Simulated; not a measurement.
# Co3W: lattice vibrations and screening, part 2 of 4

Aim: for Co3W, relax the cell, tighten the relaxation for response calculations and compute the phonons at Γ and, if it has a gap, its response to an electric field.

DFT LDA, scalar-relativistic, plane waves, PAW. The steps go on from the part before.

## (4) Relaxing cell and atoms

Contents of input.yaml:

```yaml
crystal:
  lattice:
    - [5.0046966284, 0.0, 0.0]
    - [-2.5023483142, 4.3341944184, 0.0]
    - [0.0, 0.0, 4.0052039866]
  atoms:
    - { symbol: Co, position: [0.8384944037, 0.6769888073, 0.25], spin: 0.15 }
    - { symbol: Co, position: [0.1615055963, 0.8384944037, 0.75], spin: 0.15 }
    - { symbol: Co, position: [0.3230111927, 0.1615055963, 0.25], spin: 0.15 }
    - { symbol: Co, position: [0.1615055963, 0.3230111927, 0.75], spin: 0.15 }
    - { symbol: Co, position: [0.8384944037, 0.1615055963, 0.25], spin: 0.15 }
    - { symbol: Co, position: [0.6769888073, 0.8384944037, 0.75], spin: 0.15 }
    - { symbol: W, position: [0.3333333333, 0.6666666667, 0.25] }
    - { symbol: W, position: [0.6666666667, 0.3333333333, 0.75] }
basis:
  ecutwfc: 420
kpoints:
  mp_grid: { grid: [12, 12, 10] }
hamiltonian:
  xc: lda
scf:
  occupations: { method: gaussian, width: 0.1 }
output:
  forces: true
  stress: true
  eigenvalues: true
  populations: true
  write_density: true
  write_potential: true
  elf: true
  volumetric_format: npy
magnetization:
  spin_polarized: true
relax:
  adjacent_minimum: "off"
  f_tol: 0.005
  max_steps: 80
  cell: { stress_tol: 0.05 }
```

Run with:

```
> dft run input.yaml --threads 4 --pin off --max-ram 12288MiB --backend cpu --events-out ev --progress --plain --runs-dir out
```

The log of the run:

```text
Warning: RAYON_NUM_THREADS=4 ignored (pool sized by the plan → 4); use --threads N
Engine: dft, x86_64-unknown-linux-gnu
Pseudopotentials: kind: paw
Pseudopotential: Co, paw, valence charge 17, recommended cutoff 420 eV (normal), Co.paw
Pseudopotential: W, paw, valence charge 14, recommended cutoff 420 eV (normal), W.paw
Functional definition: SPW92
  exchange = slater_x
  correlation = pw_c
Crystal: 8 atoms, lattice volume = 86.878 Å³
Basis set: ecut = 420 eV, 1687 PW (Γ)
Bands: 79, of which v1, the nominal top of the filled ones, is band 65 counted from 1 (64 counted from 0)
Symmetry: 24 space group operations
Space group: P63/mmc (ITA 194), of the structure as read, at distance tolerance 4.4e-5 Å
Magnetic group: BNS 194.263 (UNI 1493), of the structure as read, at distance tolerance 4.4e-5 Å
k-points: 114 of 1440
Non-local potential: Co, projectors of the file, l = 0: 3, l = 1: 2, l = 2: 3, l = 3: 1
Non-local potential: W, projectors of the file, l = 0: 3, l = 1: 2, l = 2: 2, l = 3: 1
PAW form: soft (Blöchl's): semilocal exchange-correlation on the pseudo side does not see the compensation charge
PAW frozen core: Co, regenerated for the run's functional, and the local potential with it (the file was generated under x = pbe(κ = 0.804, μ = 0.2195149727645171), c = pbe(β = 0.06672455060314922))
PAW frozen core: W, regenerated for the run's functional, and the local potential with it (the file was generated under x = pbe(κ = 0.804, μ = 0.2195149727645171), c = pbe(β = 0.06672455060314922))
PAW one-centre angular grid: Co, 590 points (default); XC on 64 Gauss nodes
PAW one-centre angular grid: W, 590 points (default); XC on 64 Gauss nodes
Initial density: superposition of atomic densities (chi_scale 0.1, normalization cell)
Starting moments: Σ|m| = 0.9 μB on 6 of 8 sites
Initial wavefunctions: pseudopotential atomic-orbital guess
Functional: x = slater, c = lda
SCF iter   1: F=—  HF=-50635.680310 eV  |F-HF|=—  |Δ(HF+E_count)|=         —  Δρ=8.16e-2 (↑8.16e-2 ↓7.97e-2)  dr2=1.25e1  dr2_m=5.01e-3  M=0.626 μB ∫|m|=0.801 μB  β_m=0.30  ethr=3.10e-3  ⟨swp⟩=5.4  Hψ=54678  notcnv=0  defer=5
Mixer restart at iter 1: flushing history
preconditioner: auto → Kerker (q_TF=auto, 2.918 Å⁻¹)  [metal: Δε(μ)=0.000 eV  Ē_g=5.507 eV  σ=0.100 eV  W_gap=0.00  n_scr=32 (ndim 8)  ℏωp=32.4 eV  f_vac=0.000  D(μ)=6.76/eV (n_scr^D=70)]
spin=Collinear: Kerker preconditioning applied to the charge; magnetization (m = ρ↑ − ρ↓) channel mixes plain (no charge-response kernel on spin).
SCF iter   2: F=—  HF=-50630.397474 eV  |F-HF|=—  |Δ(HF+E_count)|=    5.28e0  Δρ=2.41e-2 (↑2.37e-2 ↓2.41e-2)  dr2=2.26e0  dr2_m=2.54e-3  M=0.623 μB ∫|m|=0.847 μB  β_m=0.31  ethr=3.10e-3  ⟨swp⟩=2.0  Hψ=29824  notcnv=0  defer=1100
SCF iter   3: F=—  HF=-50633.083309 eV  |F-HF|=—  |Δ(HF+E_count)|=    2.69e0  Δρ=2.09e-2 (↑2.08e-2 ↓2.09e-2)  dr2=2.20e0  dr2_m=1.30e-3  M=0.622 μB ∫|m|=0.853 μB  β_m=0.66  ethr=1.74e-3  ⟨swp⟩=2.0  Hψ=21314  notcnv=0  defer=1125
SCF iter   4: F=—  HF=-50637.841381 eV  |F-HF|=—  |Δ(HF+E_count)|=    4.76e0  Δρ=2.24e-2 (↑2.24e-2 ↓2.15e-2)  dr2=1.81e0  dr2_m=2.29e-4  M=0.629 μB ∫|m|=0.872 μB  β_m=0.75  ethr=1.69e-3  ⟨swp⟩=3.0  Hψ=30786  notcnv=0  defer=1123
SCF iter   5: F=—  HF=-50637.881145 eV  |F-HF|=—  |Δ(HF+E_count)|=   3.98e-2  Δρ=6.96e-3 (↑6.96e-3 ↓6.73e-3)  dr2=7.30e-2  dr2_m=3.85e-5  M=0.614 μB ∫|m|=0.867 μB  β_m=0.87  ethr=1.39e-3  ⟨swp⟩=2.3  Hψ=26936  notcnv=0  defer=1134
SCF iter   6: F=—  HF=-50637.880384 eV  |F-HF|=—  |Δ(HF+E_count)|=         —  Δρ=2.50e-3 (↑2.50e-3 ↓1.40e-3)  dr2=8.96e-3  dr2_m=3.31e-4  M=0.585 μB ∫|m|=0.837 μB  β_m=0.87  ethr=5.62e-5  ⟨swp⟩=2.0  Hψ=27260  notcnv=0  defer=1134
Mixer restart at iter 6: flushing history
SCF iter   7: F=—  HF=-50637.882410 eV  |F-HF|=—  |Δ(HF+E_count)|=   2.03e-3  Δρ=2.34e-3 (↑1.61e-3 ↓2.34e-3)  dr2=7.14e-3  dr2_m=1.15e-4  M=0.577 μB ∫|m|=0.821 μB  β_m=0.68  ethr=6.89e-6  ⟨swp⟩=2.0  Hψ=34807  notcnv=0  defer=1134
SCF iter   8: F=—  HF=-50637.880946 eV  |F-HF|=—  |Δ(HF+E_count)|=   1.46e-3  Δρ=1.19e-3 (↑1.19e-3 ↓3.42e-4)  dr2=6.01e-4  dr2_m=4.33e-4  M=0.560 μB ∫|m|=0.800 μB  β_m=0.76  ethr=5.49e-6  ⟨swp⟩=2.0  Hψ=25126  notcnv=0  defer=1134
SCF iter   9: F=—  HF=-50637.880986 eV  |F-HF|=—  |Δ(HF+E_count)|=   4.06e-5  Δρ=1.13e-3 (↑4.36e-4 ↓1.13e-3)  dr2=3.17e-4  dr2_m=4.79e-4  M=0.529 μB ∫|m|=0.756 μB  β_m=0.57  ethr=4.62e-7  ⟨swp⟩=2.0  Hψ=25412  notcnv=0  defer=1134
SCF iter  10: F=-50637.880811 eV  HF=-50637.880972 eV  |F-HF|=1.61e-4  |Δ(HF+E_count)|=   1.39e-5  Δρ=8.48e-4 (↑4.40e-4 ↓8.48e-4)  dr2=1.08e-4  dr2_m=3.28e-4  M=0.503 μB ∫|m|=0.718 μB  β_m=0.29  ethr=2.44e-7  ⟨swp⟩=1.5  Hψ=20551  notcnv=0  defer=1134
SCF iter  11: F=-50637.880923 eV  HF=-50637.880967 eV  |F-HF|=4.40e-5  |Δ(HF+E_count)|=   5.39e-6  Δρ=6.32e-4 (↑6.32e-4 ↓6.02e-4)  dr2=1.47e-5  dr2_m=3.00e-4  M=0.482 μB ∫|m|=0.687 μB  β_m=0.77  ethr=8.28e-8  ⟨swp⟩=1.7  Hψ=22831  notcnv=0  defer=1134
SCF iter  12: F=-50637.880968 eV  HF=-50637.880976 eV  |F-HF|=7.64e-6  |Δ(HF+E_count)|=   8.67e-6  Δρ=3.29e-4 (↑2.79e-4 ↓3.29e-4)  dr2=2.56e-6  dr2_m=7.22e-5  M=0.410 μB ∫|m|=0.582 μB  β_m=0.97  ethr=1.13e-8  ⟨swp⟩=2.8  Hψ=34770  notcnv=0  defer=1134
SCF iter  13: F=-50637.880985 eV  HF=-50637.880988 eV  |F-HF|=3.20e-6  |Δ(HF+E_count)|=   1.26e-5  Δρ=2.05e-4 (↑2.05e-4 ↓2.02e-4)  dr2=4.26e-7  dr2_m=3.28e-5  M=0.354 μB ∫|m|=0.501 μB  β_m=0.98  ethr=1.97e-9  ⟨swp⟩=3.0  Hψ=39929  notcnv=0  defer=1134
SCF iter  14: F=-50637.880993 eV  HF=-50637.880994 eV  |F-HF|=6.33e-7  |Δ(HF+E_count)|=   5.73e-6  Δρ=9.61e-5 (↑9.03e-5 ↓9.61e-5)  dr2=3.77e-8  dr2_m=6.91e-6  M=0.296 μB ∫|m|=0.419 μB  β_m=0.99  ethr=3.28e-10  ⟨swp⟩=3.4  Hψ=41760  notcnv=0  defer=1134
SCF iter  15: F=-50637.880996 eV  HF=-50637.880996 eV  |F-HF|=1.82e-7  |Δ(HF+E_count)|=   2.00e-6  Δρ=4.93e-5 (↑4.31e-5 ↓4.93e-5)  dr2=3.17e-8  dr2_m=1.70e-6  M=0.258 μB ∫|m|=0.365 μB  β_m=1.00  ethr=2.90e-11  ⟨swp⟩=4.1  Hψ=53921  notcnv=0  defer=1134
SCF iter  16: F=-50637.880997 eV  HF=-50637.880997 eV  |F-HF|=3.14e-8  |Δ(HF+E_count)|=   6.97e-7  Δρ=2.06e-5 (↑1.74e-5 ↓2.06e-5)  dr2=5.59e-9  dr2_m=2.86e-7  M=0.230 μB ∫|m|=0.324 μB  β_m=1.00  ethr=2.44e-11  ⟨swp⟩=4.1  Hψ=51419  notcnv=0  defer=1134
SCF iter  17: F=-50637.880997 eV  HF=-50637.880997 eV  |F-HF|=4.42e-9  |Δ(HF+E_count)|=   1.56e-7  Δρ=7.37e-6 (↑7.12e-6 ↓7.37e-6)  dr2=3.58e-10  dr2_m=4.16e-8  M=0.214 μB ∫|m|=0.302 μB  β_m=1.00  ethr=4.30e-12  ⟨swp⟩=4.1  Hψ=54095  notcnv=0  defer=1134
SCF iter  18: F=-50637.880997 eV  HF=-50637.880997 eV  |F-HF|=6.26e-10  |Δ(HF+E_count)|=   2.69e-8  Δρ=2.96e-6 (↑2.96e-6 ↓2.66e-6)  dr2=1.15e-10  dr2_m=6.24e-9  M=0.207 μB ∫|m|=0.292 μB  β_m=1.00  ethr=1.00e-12  ⟨swp⟩=4.1  Hψ=53478  notcnv=0  defer=1134
SCF iter  19: F=-50637.880997 eV  HF=-50637.880997 eV  |F-HF|=3.42e-10  |Δ(HF+E_count)|=   4.15e-9  Δρ=1.51e-6 (↑9.25e-7 ↓1.51e-6)  dr2=1.85e-10  dr2_m=1.17e-9  M=0.205 μB ∫|m|=0.289 μB  β_m=0.81  ethr=1.00e-12  ⟨swp⟩=3.1  Hψ=40594  notcnv=0  defer=1134
SCF iter  20: F=-50637.880997 eV  HF=-50637.880997 eV  |F-HF|=2.62e-10  |Δ(HF+E_count)|=  7.93e-10  Δρ=4.24e-7 (↑4.24e-7 ↓2.50e-7)  dr2=2.83e-10  dr2_m=7.99e-12  M=0.204 μB ∫|m|=0.287 μB  ethr=1.00e-12  ⟨swp⟩=11.9  Hψ=117515  notcnv=0
at 2 of the mixer's solves, the last at iteration 11, it left a direction of its history that read negative out of its fit and stepped the other way along it
SCF 1 converged in 20 iterations: F = -50637.880997 eV  dr2 = 2.83e-10
relax step   1: F+E_penalty+E_count = -50637.88099684 eV  Δ(F+E_penalty+E_count) = +0.000e0 eV  max|allowed force component| = 4.395e-2 eV/Å  Δτ_max = 0.0000 Å  P = -0.187 GPa  Ω = 86.878 Å³  (20 SCF iters, dr2 threshold 1.00e-7 eV, accepted)
[... 41 lines left out ...]
relax step   2: F+E_penalty+E_count = -50637.88124398 eV  Δ(F+E_penalty+E_count) = -2.471e-4 eV  max|allowed force component| = 2.698e-2 eV/Å  Δτ_max = 0.0009 Å  P = -0.093 GPa  Ω = 86.850 Å³  energy of the carried Pulay correction = +4.074e-5 eV  (27 SCF iters, dr2 threshold 1.21e-7 eV, accepted)
[... 25 lines left out ...]
relax step   3: F+E_penalty+E_count = -50637.88139474 eV  Δ(F+E_penalty+E_count) = -1.508e-4 eV  max|allowed force component| = 1.286e-3 eV/Å  Δτ_max = 0.0014 Å  P = -0.011 GPa  Ω = 86.826 Å³  energy of the carried Pulay correction = +7.634e-5 eV  (20 SCF iters, dr2 threshold 4.55e-8 eV, accepted)
[... 16 lines left out ...]
relax step   4: F+E_penalty+E_count = -50637.88132681 eV  Δ(F+E_penalty+E_count) = +6.793e-5 eV  max|allowed force component| = 1.270e-3 eV/Å  Δτ_max = 0.0000 Å  P = -0.013 GPa  Ω = 86.826 Å³  stress off target by 1.60e-2 GPa  SCF on the basis re-selected at this cell (its energy is not comparable with the rows above)  (11 SCF iters)
basis re-selected at this cell: Δ(F+E_penalty+E_count) = +6.793e-5 eV, ΔP = -0.002 GPa vs the last step (what re-selecting the basis moved, of the pressure what is left beyond the Pulay correction that the steps carried, after the strain that the cell walked since its last selection, with what the two solves' SCF thresholds leave and, on support functions, any second-order correction that the steps lacked; it is no measure of the basis error at this ecutwfc). This SCF's stress stands 1.60e-2 GPa from its target on what of the cell is left free (relax.cell.stress_tol is 5.00e-2 GPa) and its largest allowed force component is 1.27e-3 eV/Å (relax.f_tol is 5.00e-3 eV/Å): within both
SCF converged after 11 iterations
Magnetization: 0.0003 μB (65.0001 up, 64.9999 down)
Absolute magnetization: 0.0004 μB (∫|ρ↑−ρ↓|, with the PAW one-centre terms)
Spin contamination: 0.0000 ħ² per cell (⟨S²⟩ above its minimum at these occupations)
Per-site moments (μB) at R_I (Å): [(5.35166502537676e-5, 0.9984643649329937), (5.351665025388286e-5, 0.9984643649329933), (5.3516650253502784e-5, 0.9984643649329932), (5.351665025347961e-5, 0.9984643649329933), (5.351665025351259e-5, 0.9984643649329932), (5.3516650253627e-5, 0.9984643649329933), (-1.4495260087457782e-5, 1.0298469926592355), (-1.44952600875368e-5, 1.0298469926592355)]
Free energy (F): -50637.881327 eV
Harris-Foulkes:  -50637.881327 eV  (|F-HF|=7.28e-12)
Internal energy: -50637.837002 eV  (E = F + TS)
E sigma→0 (E₀):  -50637.859165 eV
Entropy (-TS):   -0.044324 eV (-5.541 meV/atom)
Fermi energy:    22.195483 eV
--- Per-component energies (eV) ---
  E_band       = -1278.639636
  E_kinetic    = 3660.056413
  E_local      = -17996.784324  (includes V_loc(G=0)·N_el)
  E_nonlocal   = 2759.561615
  E_hartree    = 7609.070033
  E_xc         = -1488.802880
  E_vxc        = -1722.650361  (∫ρ·V_xc dr)
  E_paw        = -25333.035848  (= ΣΔE_a)
  E_vpaw       = -3196.963382  (= ΣTr[D̂ρ^β])
  E_aug_tail   = 0.000042  (compensation charges beyond the density's cutoff)
  E_ewald      = -19850.977863
  E_core_change = 3.075810  (= ΣΔE_core)
  E_smearing   = -0.044324  (= −TS)
  E_closure    = -0.000000  (closes the sum)
  Σ components = -50637.881327   (vs F -50637.881327, Δ=0.00e0)
--- Forces (eV/Å), atoms counted from 1 ---
  atom   1  Co    -0.00000000    -0.00126998    -0.00000000
  atom   2  Co     0.00109983    -0.00063499     0.00000000
  atom   3  Co     0.00109983     0.00063499     0.00000000
  atom   4  Co    -0.00000000     0.00126998     0.00000000
  atom   5  Co    -0.00109983     0.00063499     0.00000000
  atom   6  Co    -0.00109983    -0.00063499     0.00000000
  atom   7  W      0.00000000     0.00000000     0.00000000
  atom   8  W      0.00000000    -0.00000000     0.00000000
  max |Σ_I F_I| component: 9.25e-18 eV/Å
--- Stress (GPa, compression-positive) ---
       -0.016028       0.000000      -0.000000
        0.000000      -0.016028       0.000000
       -0.000000       0.000000      -0.007378
  P = ⅓ Tr σ = -0.0131 GPa (-0.131 kbar)
--- Band table (eV; the first three rows and the last of 228) ---
  k-point 0 ↑: bands = ["-72.1318", "-72.0894", "-72.0894", "-72.0818", "-72.0651", "-72.0651", "-51.9145", "-51.9090", "-35.9756", "-35.9162", "-35.8917", "-35.8917", "-35.8730", "-35.8730", "-35.8600", "-35.8600", "-35.8525", "-35.8089", "-35.7352", "-35.7352", "-35.7134", "-35.6908", "-35.6570", "-35.6570", "-35.6507", "-35.6507", "-16.2356", "-16.2356", "-16.1779", "-16.1779", "-16.1772", "-16.1219", "12.4574", "16.3476", "16.8747", "16.8747", "16.8894", "16.8894", "17.1745", "17.1745", "17.3843", "17.5150", "18.1784", "19.5499", "19.8342", "20.0986", "20.0986", "20.1523", "20.1523", "20.2049", "20.2049", "20.2321", "20.2321", "20.3551", "20.6469", "20.6879", "20.6879", "20.6906", "20.6906", "21.1069", "21.1236", "21.1236", "22.2770", "22.4351", "22.4565", "22.5554", "23.5208", "23.5208", "23.6890", "23.6890", "23.8158", "23.8158", "24.5177", "24.5177", "26.3281", "26.3281", "26.9979", "27.7048", "28.0587"]
[... 3 lines left out ...]
--- Relaxed structure (3 steps of the walk, 3 accepted, 1 SCFs on fresh bases) ---
  F+E_penalty+E_count = -50637.88132681 eV   max|allowed force component| = 1.270e-3 eV/Å   (the final SCF, on the basis selected at the relaxed cell)
  cell:  # Å, volume = 86.8260 Å³
    - [5.003741834338272, 5.803411683097841e-34, 3.7930917482038326e-20]
    - [-2.501870917169136, 4.33336754251589, -1.8965458741019037e-20]
    - [3.0355698495860303e-20, 1.1611017277850753e-34, 4.004327578884681]
  atoms:
    - { symbol: Co, position: [0.8387526939703422, 0.6775053879406844, 0.25] }
    - { symbol: Co, position: [0.16124730602965764, 0.8387526939703422, 0.7499999999999999] }
    - { symbol: Co, position: [0.3224946120593154, 0.1612473060296577, 0.25] }
    - { symbol: Co, position: [0.1612473060296577, 0.3224946120593154, 0.7499999999999999] }
    - { symbol: Co, position: [0.8387526939703425, 0.1612473060296577, 0.25] }
    - { symbol: Co, position: [0.6775053879406845, 0.8387526939703422, 0.7499999999999999] }
    - { symbol: W, position: [0.3333333333333333, 0.6666666666666666, 0.25] }
    - { symbol: W, position: [0.6666666666666666, 0.3333333333333333, 0.7499999999999999] }
--- Löwdin populations: 8 sites ---
  site symbol       q [e]    m [muB]
     0     Co     16.7807     0.0001
     1     Co     16.7807     0.0001
     2     Co     16.7807     0.0001
     3     Co     16.7807     0.0001
     4     Co     16.7807     0.0001
     5     Co     16.7807     0.0001
     6      W     13.9485    -0.0000
     7      W     13.9485    -0.0000
  spilling = 0.010913 (of n_electrons = 130.000000)
```

Wall time 3.4 min (4 threads of Oxide Virtual Turin-like (Zen 5), shared host); peak memory 1.4 GiB.

Step by step:

```
step  energy from step 1 (eV/cell)  largest force component (eV/Å)  pressure (GPa)  volume (Å³)
   1                        0.0000                          0.0440           -0.19        86.88
   2                       -0.0002                          0.0270           -0.09        86.85
   3                       -0.0004                          0.0013           -0.01        86.83
   4                       -0.0003                          0.0013           -0.01        86.83
```

Step 1 is the start. Step 4 repeats the geometry before it on a plane-wave basis chosen anew for that cell, so its energy need not be comparable with the rows above.

|  | before | after | change |
| --- | --- | --- | --- |
| a (Å) | 5.005 | 5.004 | 0.0 % |
| b (Å) | 5.005 | 5.004 | 0.0 % |
| c (Å) | 4.005 | 4.004 | 0.0 % |
| volume (Å³/atom) | 10.86 | 10.85 | -0.1 % |
| shortest distance (Å) | 2.425 | 2.421 | -0.2 % |
| space group (0.01 Å) | P6_3/mmc | P6_3/mmc | same |

The run keeps the 24 symmetry operations of the start, so it could not have lowered the symmetry.

By site:

| atom | Löwdin electrons |
| --- | --- |
| Co1 | 16.78 |
| Co2 | 16.78 |
| Co3 | 16.78 |
| Co4 | 16.78 |
| Co5 | 16.78 |
| Co6 | 16.78 |
| W7 | 13.95 |
| W8 | 13.95 |

The Löwdin counts miss 1.42 of the 130 electrons, which the atomic orbitals do not span, so they are no charges.

Density in a lattice plane of the grid's cell (edges 5.00 and 5.00 Å, at 0.250 of the third edge), which holds Co and W.

Ten even steps from ' ' (0.29 e/Å³) to '@' (47.08 e/Å³):
```
                                                
                                                
                                                
                                          ....  
                  ....                ..--==::..
              ..    ..              ..==%%##--..
            ..    ..                --##%%++..  
            ......                  ::----..    
                                      ..        
                                                
                                                
                                                
                                                
                                                
              ..::::..                  ::--::..
            ..++##**::              ..--####--..
          ..==%%@@++..              ::##@@##::  
          ..--++==..                ::++==::    
            ....                    ......      
                                                
```
Columns run along the first of these edges and rows up along the second, over one cell in 24 and 20 even steps from the bottom left corner. Atoms in the plane (fractional): Co at (0.84, 0.68), Co at (0.32, 0.16), Co at (0.84, 0.16), W at (0.33, 0.67).

ELF in the same plane.

Ten even steps from '0' (0.08) to '9' (0.98):
```
222111112222222211111222
112222221122112222221111
111232213454321232211111
111221246676521222113443
211223565466521221257874
112225631156521212589984
122246510266312113799962
121256534664122114787521
221356666531222112343111
321245554212332101110113
221122221122222110011222
122211222211112222222111
112222211111011222210111
111222112331101221111332
211211247763101211136774
112112589973112211479984
112114899951012113799972
121125898521122114798631
221123554211231113554211
221111211122322111211112
```
Columns run along the first of these edges and rows up along the second, over one cell in 24 and 20 even steps from the bottom left corner. Atoms in the plane (fractional): Co at (0.84, 0.68), Co at (0.32, 0.16), Co at (0.84, 0.16), W at (0.33, 0.67).

Both are smooth fields of the valence electrons: close to the nuclei they are not physical.

(Continued in part 3 of 4.)
